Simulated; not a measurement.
# K2AgBiI6: a relaxation, part 2 of 3

Aim: relax the cell and atoms of K2AgBiI6.

DFT PBEsol, scalar-relativistic, plane waves, PAW. The steps go on from the part before.

### 3 Relaxing cell and atoms

File input.yaml:

```yaml
crystal:
  lattice:
    - [0.0, 6.077478, 6.077478]
    - [6.077478, 0.0, 6.077478]
    - [6.077478, 6.077478, 0.0]
  atoms:
    - { symbol: K, position: [0.75, 0.75, 0.75] }
    - { symbol: K, position: [0.25, 0.25, 0.25] }
    - { symbol: Ag, position: [0.5, 0.5, 0.5] }
    - { symbol: Bi, position: [0.0, 0.0, 0.0] }
    - { symbol: I, position: [0.746357, 0.253643, 0.253643] }
    - { symbol: I, position: [0.253643, 0.253643, 0.746357] }
    - { symbol: I, position: [0.253643, 0.746357, 0.746357] }
    - { symbol: I, position: [0.253643, 0.746357, 0.253643] }
    - { symbol: I, position: [0.746357, 0.253643, 0.746357] }
    - { symbol: I, position: [0.746357, 0.746357, 0.253643] }
basis:
  ecutwfc: 420
kpoints:
  mp_grid: { grid: [4, 4, 4] }
hamiltonian:
  xc: pbesol
scf:
  occupations: { method: gaussian, width: 0.02 }
output:
  forces: true
  stress: true
  eigenvalues: true
relax:
  adjacent_minimum: "off"
  f_tol: 0.005
  max_steps: 80
  cell: { stress_tol: 0.05 }
```

Started as:

```sh
$ dft run input.yaml --threads 2 --pin off --max-ram 5120MiB --backend cpu --events-out ev --progress --plain --runs-dir out
```

What it wrote:

```text
Warning: RAYON_NUM_THREADS=2 ignored (pool sized by the plan → 2); use --threads N
Engine: dft, aarch64-unknown-linux-gnu
Pseudopotentials: kind: paw
Pseudopotential: K, paw, valence charge 9, recommended cutoff 420 eV (normal), K.paw
Pseudopotential: Ag, paw, valence charge 19, recommended cutoff 420 eV (normal), Ag.paw
Pseudopotential: Bi, paw, valence charge 15, recommended cutoff 420 eV (normal), Bi.paw
Pseudopotential: I, paw, valence charge 17, recommended cutoff 420 eV (normal), I.paw
Functional definition: PBEsol
  exchange = pbesol_x
  correlation = pbesol_c
Crystal: 10 atoms, lattice volume = 448.952 Å³
Basis set: ecut = 420 eV, 8801 PW (Γ), exchange–correlation on 120×120×120 points (8 copies of the dense FFT grid, shifted against one another)
Bands: 93, of which v1, the nominal top of the filled ones, is band 77 counted from 1 (76 counted from 0)
Symmetry: 48 space group operations
Space group: Fm-3m (ITA 225), of the structure as read, at distance tolerance 7.7e-5 Å
k-points: 8 of 64
Non-local potential: K, projectors of the file, l = 0: 3, l = 1: 2, l = 2: 2
Non-local potential: Ag, projectors of the file, l = 0: 3, l = 1: 2, l = 2: 2, l = 3: 1
Non-local potential: Bi, projectors of the file, l = 0: 2, l = 1: 2, l = 2: 2, l = 3: 2
Non-local potential: I, projectors of the file, l = 0: 2, l = 1: 2, l = 2: 2, l = 3: 2
PAW form: soft (Blöchl's): semilocal exchange-correlation on the pseudo side does not see the compensation charge
PAW frozen core: K, regenerated for the run's functional, and the local potential with it (the file was generated under x = pbe(κ = 0.804, μ = 0.2195149727645171), c = pbe(β = 0.06672455060314922))
PAW frozen core: Ag, regenerated for the run's functional, and the local potential with it (the file was generated under x = pbe(κ = 0.804, μ = 0.2195149727645171), c = pbe(β = 0.06672455060314922))
PAW frozen core: Bi, regenerated for the run's functional, and the local potential with it (the file was generated under x = pbe(κ = 0.804, μ = 0.2195149727645171), c = pbe(β = 0.06672455060314922))
PAW frozen core: I, regenerated for the run's functional, and the local potential with it (the file was generated under x = pbe(κ = 0.804, μ = 0.2195149727645171), c = pbe(β = 0.06672455060314922))
PAW one-centre angular grid: K, 110 points (default); XC on 64 Gauss nodes
PAW one-centre angular grid: Ag, 590 points (default); XC on 64 Gauss nodes
PAW one-centre angular grid: Bi, 590 points (default); XC on 64 Gauss nodes
PAW one-centre angular grid: I, 590 points (default); XC on 64 Gauss nodes
Initial density: superposition of atomic densities (neutral atoms: chi_scale 0, normalization atom), corrected by the library's trained network
Initial wavefunctions: pseudopotential atomic-orbital guess
Functional: x = pbesol(κ = 0.804, μ = 0.12345679012345678), c = pbesol(β = 0.046)
SCF iter   1: F=—  HF=-67397.365803 eV  |F-HF|=—  |Δ(HF+E_count)|=         —  Δρ=2.76e-3  dr2=3.58e-2  ethr=1.77e-3  ⟨swp⟩=8.2  Hψ=3186  notcnv=0  defer=19
preconditioner: auto → Resta (q_TF=auto, 2.283 Å⁻¹)  ε∞=2.9  [insulator: Δε(μ)=0.682 eV  Ē_g=10.665 eV  σ=0.020 eV  W_gap=1.00  n_scr=88 (ndim 8)  ℏωp=14.9 eV  f_vac=0.231  D(μ)=0.00/eV (n_scr^D=0)  ε∞_Penn≈2.9]
SCF iter   2: F=—  HF=-67397.358234 eV  |F-HF|=—  |Δ(HF+E_count)|=   7.57e-3  Δρ=1.05e-3  dr2=5.03e-3  ethr=2.32e-5  ⟨swp⟩=3.0  Hψ=1553  notcnv=0  defer=82
SCF iter   3: F=—  HF=-67397.358568 eV  |F-HF|=—  |Δ(HF+E_count)|=   3.34e-4  Δρ=4.97e-4  dr2=1.27e-3  ethr=3.26e-6  ⟨swp⟩=2.0  Hψ=888  notcnv=0  defer=82
SCF iter   4: F=—  HF=-67397.359053 eV  |F-HF|=—  |Δ(HF+E_count)|=   4.84e-4  Δρ=1.27e-4  dr2=1.21e-4  ethr=8.23e-7  ⟨swp⟩=2.0  Hψ=946  notcnv=0  defer=82
SCF iter   5: F=—  HF=-67397.359122 eV  |F-HF|=—  |Δ(HF+E_count)|=   6.94e-5  Δρ=3.45e-5  dr2=1.41e-5  ethr=7.87e-8  ⟨swp⟩=2.0  Hψ=950  notcnv=0  defer=82
SCF iter   6: F=—  HF=-67397.359372 eV  |F-HF|=—  |Δ(HF+E_count)|=   2.50e-4  Δρ=1.70e-5  dr2=2.61e-6  ethr=9.13e-9  ⟨swp⟩=2.0  Hψ=950  notcnv=0  defer=82
SCF iter   7: F=—  HF=-67397.359371 eV  |F-HF|=—  |Δ(HF+E_count)|=   2.12e-7  Δρ=5.07e-6  dr2=2.76e-7  ethr=1.69e-9  ⟨swp⟩=3.0  Hψ=1279  notcnv=0  defer=82
SCF iter   8: F=-67397.359371 eV  HF=-67397.359371 eV  |F-HF|=3.09e-9  |Δ(HF+E_count)|=   1.89e-8  Δρ=1.43e-6  dr2=1.73e-8  ethr=6.49e-11  ⟨swp⟩=18.4  Hψ=4377  notcnv=0
SCF 1 converged in 8 iterations: F = -67397.359371 eV  dr2 = 1.73e-8
relax step   1: F+E_penalty+E_count = -67397.35937146 eV  Δ(F+E_penalty+E_count) = +0.000e0 eV  max|allowed force component| = 5.116e-2 eV/Å  Δτ_max = 0.0000 Å  P = -1.230 GPa  Ω = 448.952 Å³  (8 SCF iters, dr2 threshold 1.00e-7 eV, accepted)
Crystal: 10 atoms, lattice volume = 433.111 Å³
Basis set: ecut = 420 eV, 8393 PW (Γ), exchange–correlation on 120×120×120 points (8 copies of the dense FFT grid, shifted against one another)
Initial density: handed on by an earlier stage of this run
Initial wavefunctions: those handed on with the density
iter 1 solved again at ethr=5.51e-6 eV; its pass at ethr=3.10e-3 eV (dr2=8.49e-3 eV) is discarded
SCF iter   1: F=—  HF=-67397.458906 eV  |F-HF|=—  |Δ(HF+E_count)|=         —  Δρ=8.19e-4  dr2=8.71e-3  ethr=5.51e-6  ⟨swp⟩=5.1  Hψ=3708  notcnv=0
preconditioner: auto → Resta (q_TF=auto, 2.296 Å⁻¹)  ε∞=3.0  [insulator: Δε(μ)=0.652 eV  Ē_g=10.770 eV  σ=0.020 eV  W_gap=1.00  n_scr=88 (ndim 8)  ℏωp=15.1 eV  f_vac=0.208  D(μ)=0.00/eV (n_scr^D=0)  ε∞_Penn≈3.0]
SCF iter   2: F=—  HF=-67397.456113 eV  |F-HF|=—  |Δ(HF+E_count)|=   2.79e-3  Δρ=3.90e-4  dr2=2.19e-3  ethr=5.51e-6  ⟨swp⟩=3.5  Hψ=1131  notcnv=0
SCF iter   3: F=—  HF=-67397.455178 eV  |F-HF|=—  |Δ(HF+E_count)|=   9.34e-4  Δρ=1.97e-4  dr2=4.83e-4  ethr=1.42e-6  ⟨swp⟩=3.6  Hψ=1219  notcnv=0
SCF iter   4: F=—  HF=-67397.455266 eV  |F-HF|=—  |Δ(HF+E_count)|=   8.83e-5  Δρ=1.23e-4  dr2=1.00e-4  ethr=3.13e-7  ⟨swp⟩=2.0  Hψ=1352  notcnv=0
SCF iter   5: F=—  HF=-67397.455246 eV  |F-HF|=—  |Δ(HF+E_count)|=   2.03e-5  Δρ=5.60e-5  dr2=1.40e-5  ethr=6.50e-8  ⟨swp⟩=2.0  Hψ=1360  notcnv=0
SCF iter   6: F=-67397.455246 eV  HF=-67397.455245 eV  |F-HF|=7.01e-7  |Δ(HF+E_count)|=   1.11e-6  Δρ=1.21e-5  dr2=6.97e-7  ethr=6.49e-10  ⟨swp⟩=10.8  Hψ=4559  notcnv=0
SCF 2 converged in 6 iterations: F = -67397.455246 eV  dr2 = 6.97e-7
relax step   2: F+E_penalty+E_count = -67397.45524573 eV  Δ(F+E_penalty+E_count) = -9.587e-2 eV  max|allowed force component| = 9.154e-2 eV/Å  Δτ_max = 0.0052 Å  P = -0.608 GPa  Ω = 433.111 Å³  energy of the carried Pulay correction = +1.583e-3 eV  (6 SCF iters, dr2 threshold 1.00e-6 eV, accepted)
Crystal: 10 atoms, lattice volume = 415.342 Å³
Basis set: ecut = 420 eV, 7991 PW (Γ), exchange–correlation on 120×120×120 points (8 copies of the dense FFT grid, shifted against one another)
iter 1 solved again at ethr=2.53e-5 eV; its pass at ethr=3.10e-3 eV (dr2=3.89e-2 eV) is discarded
SCF iter   1: F=—  HF=-67397.480123 eV  |F-HF|=—  |Δ(HF+E_count)|=         —  Δρ=2.14e-3  dr2=4.23e-2  ethr=2.53e-5  ⟨swp⟩=5.0  Hψ=3905  notcnv=0
preconditioner: auto → Resta (q_TF=auto, 2.312 Å⁻¹)  ε∞=3.0  [insulator: Δε(μ)=0.497 eV  Ē_g=10.857 eV  σ=0.020 eV  W_gap=1.00  n_scr=88 (ndim 8)  ℏωp=15.5 eV  f_vac=0.190  D(μ)=0.00/eV (n_scr^D=0)  ε∞_Penn≈3.0]
SCF iter   2: F=—  HF=-67397.471136 eV  |F-HF|=—  |Δ(HF+E_count)|=   8.99e-3  Δρ=1.01e-3  dr2=4.51e-3  ethr=2.53e-5  ⟨swp⟩=4.0  Hψ=1256  notcnv=0
SCF iter   3: F=—  HF=-67397.469973 eV  |F-HF|=—  |Δ(HF+E_count)|=   1.16e-3  Δρ=4.94e-4  dr2=1.54e-3  ethr=2.93e-6  ⟨swp⟩=2.5  Hψ=1031  notcnv=0
SCF iter   4: F=—  HF=-67397.469504 eV  |F-HF|=—  |Δ(HF+E_count)|=   4.69e-4  Δρ=3.06e-4  dr2=5.96e-4  ethr=9.99e-7  ⟨swp⟩=2.9  Hψ=1086  notcnv=0
SCF iter   5: F=—  HF=-67397.469543 eV  |F-HF|=—  |Δ(HF+E_count)|=   3.85e-5  Δρ=5.52e-5  dr2=4.44e-5  ethr=3.87e-7  ⟨swp⟩=2.1  Hψ=1417  notcnv=0
SCF iter   6: F=—  HF=-67397.469531 eV  |F-HF|=—  |Δ(HF+E_count)|=   1.12e-5  Δρ=1.45e-5  dr2=1.61e-6  ethr=2.88e-8  ⟨swp⟩=2.0  Hψ=1022  notcnv=0
SCF iter   7: F=-67397.469532 eV  HF=-67397.469532 eV  |F-HF|=4.03e-8  |Δ(HF+E_count)|=   4.66e-7  Δρ=3.31e-6  dr2=4.89e-8  ethr=6.01e-10  ⟨swp⟩=11.4  Hψ=3747  notcnv=0
SCF 3 converged in 7 iterations: F = -67397.469532 eV  dr2 = 4.89e-8
relax step   3: F+E_penalty+E_count = -67397.46953190 eV  Δ(F+E_penalty+E_count) = -1.429e-2 eV  max|allowed force component| = 2.273e-1 eV/Å  Δτ_max = 0.0469 Å  P = +0.152 GPa  Ω = 415.342 Å³  energy of the carried Pulay correction = +3.428e-3 eV  (7 SCF iters, dr2 threshold 9.25e-7 eV, accepted)
[... 11 lines left out ...]
relax step   4: F+E_penalty+E_count = -67397.48887193 eV  Δ(F+E_penalty+E_count) = -1.934e-2 eV  max|allowed force component| = 3.106e-2 eV/Å  Δτ_max = 0.0316 Å  P = +0.011 GPa  Ω = 419.448 Å³  energy of the carried Pulay correction = +2.995e-3 eV  (6 SCF iters, dr2 threshold 1.00e-6 eV, accepted)
[... 9 lines left out ...]
relax step   5: F+E_penalty+E_count = -67397.48919297 eV  Δ(F+E_penalty+E_count) = -3.210e-4 eV  max|allowed force component| = 3.355e-3 eV/Å  Δτ_max = 0.0040 Å  P = -0.008 GPa  Ω = 419.510 Å³  energy of the carried Pulay correction = +2.989e-3 eV  (5 SCF iters, dr2 threshold 6.03e-8 eV, accepted)
Initial wavefunctions: pseudopotential atomic-orbital guess (no wavefunctions were taken with the density)
iter 1 solved again at ethr=3.39e-7 eV; its pass at ethr=3.10e-3 eV (dr2=5.22e-4 eV) is discarded
SCF iter   1: F=—  HF=-67397.485745 eV  |F-HF|=—  |Δ(HF+E_count)|=         —  Δρ=5.85e-5  dr2=2.40e-6  ethr=3.39e-7  ⟨swp⟩=7.8  Hψ=5452  notcnv=0
preconditioner: auto → Resta (q_TF=auto, 2.309 Å⁻¹)  ε∞=3.0  [insulator: Δε(μ)=0.595 eV  Ē_g=10.858 eV  σ=0.020 eV  W_gap=1.00  n_scr=88 (ndim 8)  ℏωp=15.4 eV  f_vac=0.194  D(μ)=0.00/eV (n_scr^D=0)  ε∞_Penn≈3.0]
SCF iter   2: F=—  HF=-67397.485985 eV  |F-HF|=—  |Δ(HF+E_count)|=   2.40e-4  Δρ=2.84e-5  dr2=6.56e-7  ethr=1.56e-9  ⟨swp⟩=2.9  Hψ=1386  notcnv=0
SCF iter   3: F=—  HF=-67397.485986 eV  |F-HF|=—  |Δ(HF+E_count)|=   4.91e-7  Δρ=7.99e-6  dr2=1.51e-7  ethr=4.26e-10  ⟨swp⟩=2.1  Hψ=1306  notcnv=0
SCF iter   4: F=—  HF=-67397.485986 eV  |F-HF|=—  |Δ(HF+E_count)|=   7.77e-9  Δρ=1.90e-6  dr2=6.24e-9  ethr=9.82e-11  ⟨swp⟩=2.0  Hψ=1349  notcnv=0
SCF iter   5: F=—  HF=-67397.485986 eV  |F-HF|=—  |Δ(HF+E_count)|=   2.46e-9  Δρ=3.61e-7  dr2=3.88e-10  ethr=4.05e-12  ⟨swp⟩=2.0  Hψ=973  notcnv=0
SCF iter   6: F=-67397.485986 eV  HF=-67397.485986 eV  |F-HF|=5.82e-11  |Δ(HF+E_count)|=  4.37e-11  Δρ=1.05e-7  dr2=4.54e-11  ethr=1.00e-12  ⟨swp⟩=11.0  Hψ=3728  notcnv=0
SCF 6 converged in 6 iterations: F = -67397.485986 eV  dr2 = 4.54e-11
relax step   6: F+E_penalty+E_count = -67397.48598594 eV  Δ(F+E_penalty+E_count) = +3.207e-3 eV  max|allowed force component| = 3.336e-3 eV/Å  Δτ_max = 0.0000 Å  P = -0.007 GPa  Ω = 419.510 Å³  stress off target by 6.84e-3 GPa  SCF on the basis re-selected at this cell (its energy is not comparable with the rows above)  (6 SCF iters)
basis re-selected at this cell: Δ(F+E_penalty+E_count) = +3.207e-3 eV, ΔP = +0.001 GPa vs the last step (what re-selecting the basis moved, of the pressure what is left beyond the Pulay correction that the steps carried, after the strain that the cell walked since its last selection, with what the two solves' SCF thresholds leave and, on support functions, any second-order correction that the steps lacked; it is no measure of the basis error at this ecutwfc). This SCF's stress stands 6.84e-3 GPa from its target on what of the cell is left free (relax.cell.stress_tol is 5.00e-2 GPa) and its largest allowed force component is 3.34e-3 eV/Å (relax.f_tol is 5.00e-3 eV/Å): within both
SCF converged after 6 iterations
Free energy (F): -67397.485986 eV
Harris-Foulkes:  -67397.485986 eV  (|F-HF|=5.82e-11)
Internal energy: -67397.485986 eV  (E = F + TS)
E sigma→0 (E₀):  -67397.485986 eV
Fermi energy:    5.121284 eV
--- Per-component energies (eV) ---
  E_band       = -3211.296515
  E_kinetic    = 2470.543804
  E_local      = -21222.088023  (includes V_loc(G=0)·N_el)
  E_nonlocal   = 142.981043
  E_hartree    = 10066.432172
  E_xc         = -1361.959798
  E_vxc        = -1473.463866  (∫ρ·V_xc dr)
  E_paw        = -44288.642614  (= ΣΔE_a)
  E_vpaw       = -3262.133672  (= ΣTr[D̂ρ^β])
  E_aug_tail   = -0.000152  (compensation charges beyond the density's cutoff)
  E_ewald      = -13207.853532
  E_core_change = 3.101114  (= ΣΔE_core)
  E_smearing   = -0.000000  (= −TS)
  E_closure    = -0.000000  (closes the sum)
  Σ components = -67397.485986   (vs F -67397.485986, Δ=0.00e0)
--- Forces (eV/Å), atoms counted from 1 ---
  atom   1  K      0.00000000     0.00000000     0.00000000
  atom   2  K     -0.00000000    -0.00000000    -0.00000000
  atom   3  Ag     0.00000000    -0.00000000     0.00000000
  atom   4  Bi     0.00000000    -0.00000000    -0.00000000
  atom   5  I     -0.00333609     0.00000000    -0.00000000
  atom   6  I      0.00000000     0.00000000    -0.00333609
  atom   7  I      0.00333609    -0.00000000    -0.00000000
  atom   8  I      0.00000000    -0.00333609     0.00000000
  atom   9  I     -0.00000000     0.00333609    -0.00000000
  atom  10  I     -0.00000000    -0.00000000     0.00333609
  max |Σ_I F_I| component: 2.60e-18 eV/Å
--- Stress (GPa, compression-positive) ---
       -0.006837      -0.000000      -0.000000
       -0.000000      -0.006837      -0.000000
       -0.000000      -0.000000      -0.006837
  P = ⅓ Tr σ = -0.0068 GPa (-0.068 kbar)
--- Band table (eV; the first three rows and the last of 8) ---
  k-point 0: bands = ["-86.0790", "-49.6144", "-49.6144", "-49.6144", "-39.5001", "-39.4996", "-39.4996", "-39.4995", "-39.4995", "-39.4995", "-39.4517", "-39.4517", "-39.4517", "-39.4512", "-39.4512", "-39.4512", "-39.4510", "-39.4510", "-39.4510", "-39.4505", "-39.4505", "-39.4505", "-39.3222", "-39.3221", "-39.3221", "-39.3221", "-39.3220", "-39.3220", "-39.3215", "-39.3215", "-39.3213", "-39.3213", "-39.3213", "-39.3210", "-25.4102", "-25.4101", "-18.2538", "-18.2538", "-18.2232", "-18.2232", "-18.2232", "-8.9303", "-8.9303", "-8.9303", "-8.9282", "-8.9282", "-8.9282", "-8.2163", "-7.1672", "-7.1672", "-7.1672", "-6.9215", "-6.9215", "-5.4323", "0.7044", "0.7044", "0.7044", "0.7044", "0.7044", "1.0445", "1.0445", "1.0445", "1.4637", "2.4980", "2.4980", "2.4980", "3.4349", "3.4349", "3.4349", "3.5725", "3.5725", "3.5725", "4.2067", "4.2067", "4.2067", "4.4027", "4.4027", "6.5470", "6.5470", "6.5470", "7.4699", "8.0158", "9.1778", "9.2882", "9.2882", "9.7064", "9.7064", "9.7064", "10.3844", "10.3844", "10.3844", "11.7744", "11.7744"]
  k-point 1: bands = ["-86.0790", "-49.6144", "-49.6144", "-49.6144", "-39.5000", "-39.4996", "-39.4996", "-39.4996", "-39.4995", "-39.4995", "-39.4516", "-39.4516", "-39.4516", "-39.4512", "-39.4512", "-39.4512", "-39.4510", "-39.4510", "-39.4510", "-39.4506", "-39.4506", "-39.4506", "-39.3222", "-39.3221", "-39.3221", "-39.3221", "-39.3220", "-39.3220", "-39.3214", "-39.3214", "-39.3213", "-39.3213", "-39.3213", "-39.3210", "-25.4102", "-25.4101", "-18.2538", "-18.2538", "-18.2232", "-18.2232", "-18.2232", "-8.9319", "-8.9312", "-8.9304", "-8.9304", "-8.9288", "-8.9288", "-8.1526", "-7.3035", "-7.1383", "-7.1383", "-6.9533", "-6.9533", "-5.3064", "0.2309", "0.3598", "0.3598", "1.0722", "1.0722", "1.0743", "1.3424", "1.3424", "2.0075", "2.5149", "2.5429", "2.5429", "3.2724", "3.2724", "3.4742", "3.5317", "3.5480", "3.5480", "3.6519", "3.6519", "4.0756", "4.1379", "4.1379", "5.9802", "7.3701", "7.3701", "7.9380", "8.3667", "9.4508", "9.5679", "9.5679", "9.8921", "10.0696", "10.0696", "10.5120", "10.5120", "10.5457", "11.6002", "11.6002"]
  k-point 2: bands = ["-86.0790", "-49.6144", "-49.6144", "-49.6144", "-39.4999", "-39.4997", "-39.4996", "-39.4996", "-39.4995", "-39.4995", "-39.4515", "-39.4515", "-39.4515", "-39.4513", "-39.4513", "-39.4513", "-39.4509", "-39.4509", "-39.4509", "-39.4507", "-39.4507", "-39.4507", "-39.3222", "-39.3221", "-39.3221", "-39.3221", "-39.3220", "-39.3220", "-39.3214", "-39.3214", "-39.3214", "-39.3214", "-39.3212", "-39.3211", "-25.4102", "-25.4102", "-18.2538", "-18.2538", "-18.2232", "-18.2232", "-18.2232", "-8.9345", "-8.9328", "-8.9300", "-8.9300", "-8.9299", "-8.9299", "-8.0708", "-7.4486", "-7.0925", "-7.0925", "-7.0020", "-7.0020", "-5.1883", "-0.0505", "0.2535", "0.2535", "1.1059", "1.1063", "1.1063", "2.1606", "2.1658", "2.1658", "2.3386", "2.3386", "2.7540", "2.8167", "2.8167", "3.0585", "3.0585", "3.4439", "3.7572", "3.7979", "3.7979", "3.8166", "3.9375", "3.9375", "5.4191", "8.1073", "8.1073", "8.7136", "8.7768", "9.5411", "9.7183", "10.0349", "10.0349", "10.1460", "10.1460", "10.8743", "10.9002", "10.9002", "10.9627", "11.3619"]
  k-point 7: bands = ["-86.0790", "-49.6144", "-49.6144", "-49.6144", "-39.4999", "-39.4998", "-39.4996", "-39.4995", "-39.4995", "-39.4995", "-39.4515", "-39.4515", "-39.4513", "-39.4511", "-39.4511", "-39.4511", "-39.4511", "-39.4511", "-39.4511", "-39.4509", "-39.4507", "-39.4507", "-39.3222", "-39.3221", "-39.3221", "-39.3221", "-39.3220", "-39.3220", "-39.3214", "-39.3214", "-39.3213", "-39.3213", "-39.3212", "-39.3211", "-25.4102", "-25.4102", "-18.2538", "-18.2538", "-18.2232", "-18.2232", "-18.2232", "-8.9383", "-8.9360", "-8.9307", "-8.9307", "-8.9275", "-8.9275", "-8.0417", "-7.3632", "-7.1761", "-7.1761", "-7.0167", "-6.9726", "-5.1487", "0.1611", "0.8064", "0.8084", "0.9263", "0.9263", "1.1273", "1.1273", "1.1402", "2.3048", "2.4482", "2.4482", "2.6318", "2.9367", "2.9367", "3.1312", "3.3479", "3.3891", "3.3891", "3.5474", "3.6968", "3.8383", "3.8383", "4.7463", "7.0371", "7.1320", "7.1320", "9.4556", "9.4728", "9.4728", "9.7182", "10.0059", "10.3529", "10.3636", "10.4563", "10.4563", "10.9512", "10.9512", "10.9861", "10.9861"]
--- Relaxed structure (5 steps of the walk, 5 accepted, 1 SCFs on fresh bases) ---
  F+E_penalty+E_count = -67397.48598594 eV   max|allowed force component| = 3.336e-3 eV/Å   (the final SCF, on the basis selected at the relaxed cell)
  cell:  # Å, volume = 419.5097 Å³
    - [9.474207382101565e-35, 5.941608081642442, 5.941608081642442]
    - [5.941608081642442, -1.28180452786893e-34, 5.941608081642442]
    - [5.941608081642442, 5.941608081642442, 4.904295581662005e-34]
  atoms:
    - { symbol: K, position: [0.75, 0.75, 0.75] }
    - { symbol: K, position: [0.25, 0.25, 0.25] }
    - { symbol: Ag, position: [0.5, 0.5, 0.5] }
    - { symbol: Bi, position: [8.563042808103147e-20, 5.708695205401763e-20, -5.708695205402059e-20] }
    - { symbol: I, position: [0.7443369618587823, 0.25566303814121766, 0.2556630381412177] }
    - { symbol: I, position: [0.25566303814121766, 0.25566303814121766, 0.7443369618587823] }
    - { symbol: I, position: [0.2556630381412176, 0.7443369618587824, 0.7443369618587825] }
    - { symbol: I, position: [0.25566303814121766, 0.7443369618587823, 0.2556630381412177] }
    - { symbol: I, position: [0.7443369618587824, 0.2556630381412176, 0.7443369618587825] }
    - { symbol: I, position: [0.7443369618587824, 0.7443369618587824, 0.2556630381412176] }
```

Wall time 60 s (2 threads of Arm Neoverse V2, shared host); peak memory 0.98 GiB.

Relaxation path:

| step | E - E(step 1) (eV/cell) | largest force component (eV/Å) | pressure (GPa) | volume (Å³) |
| --- | --- | --- | --- | --- |
| 1 | 0.0000 | 0.0512 | -1.23 | 448.95 |
| 2 | -0.0959 | 0.0915 | -0.61 | 433.11 |
| 3 | -0.1102 | 0.2273 | 0.15 | 415.34 |
| 4 | -0.1295 | 0.0311 | 0.01 | 419.45 |
| 5 | -0.1298 | 0.0034 | -0.01 | 419.51 |
| 6 | -0.1266 | 0.0033 | -0.01 | 419.51 |

Step 1 is the start. Step 6 repeats the geometry before it on a plane-wave basis chosen anew for that cell, so its energy need not be comparable with the rows above.

Lengths and angles in the start's conventional setting:

|  | before | after | change |
| --- | --- | --- | --- |
| a (Å) | 12.155 | 11.883 | -2.2 % |
| b (Å) | 12.155 | 11.883 | -2.2 % |
| c (Å) | 12.155 | 11.883 | -2.2 % |
| volume (Å³/atom) | 44.90 | 41.95 | -6.6 % |
| shortest distance (Å) | 2.994 | 2.904 | -3.0 % |
| space group (0.01 Å) | Fm-3m | Fm-3m | same |

Forces and stress were held to the start's 48 operations: a distortion of lower symmetry was not tested.

(Continued in part 3 of 3.)
